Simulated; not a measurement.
**Ge⁺ in [Ar] 3d10 4s2 4p1: an all-electron calculation**

Wanted: eigenvalues, radial structure and energy terms of the germanium ion Ge+.

Program: a radial shooting solver on a logarithmic mesh, Libxc functionals. Level of theory: scalar-relativistic Kohn-Sham, PBE, spin-unpolarised, spherical densities, finite nucleus. These are calculated values, not measurements, unless marked.

## Step 1: The system

* element: germanium (Z = 32)
* charge: +1
* electrons: 31
* configuration: [Ar] 3d10 4s2 4p1
* nuclear rms radius: 4.0742 fm

Outer shells as boxes (Hund's rule):

Ge⁺
```
[Ar] core
3d [↑↓][↑↓][↑↓][↑↓][↑↓]
4s [↑↓]
4p [↑ ][  ][  ]
```

## Step 2: Self-consistent calculation

Input:

```text
Z 32
configuration [Ar] 3d10 4s2 4p1 5s0 4d0 5p0 4f0
relativity scalar-relativistic
functional pbe,pbe
spin unpolarised
nucleus finite rms 4.0742 fm
c 137.035999084
```

Q: Predict the outcome of this run.

**Answer**, as computed:

| quantity | value |
| --- | --- |
| total energy | -2098.54682 hartree |
| exchange-correlation share of it | 3.78 % |
| −T/E | 1.0181 |
| highest occupied level | 4p, -11.242 eV |
| most extended occupied level | 4p, <r> = 2.55 bohr |
| radius at density 0.001 e/bohr³ | 3.94 bohr |
| maxima of the radial density | 3 |
| ionisation energy, NIST | 15.935 (exp.) eV |

**Reading.** The radial density shows 3 maxima for 4 occupied principal shells; where shells overlap, one shows as a shoulder or not at all. Relativity lifts −T/E to 1.018. Minus the highest eigenvalue, 11.242 eV, is 71 % of the tabulated ionisation energy (15.935 eV); the potential of a semilocal functional falls off too fast, so its top eigenvalue is too shallow. Spin polarisation and multiplet splitting are left out.

**Sources of the measured values.**

From NIST: ionisation energy of Ge⁺ 15.9346 eV.

Cost: the run behind this needed 0.1 s of wall time on one thread (processor not recorded).
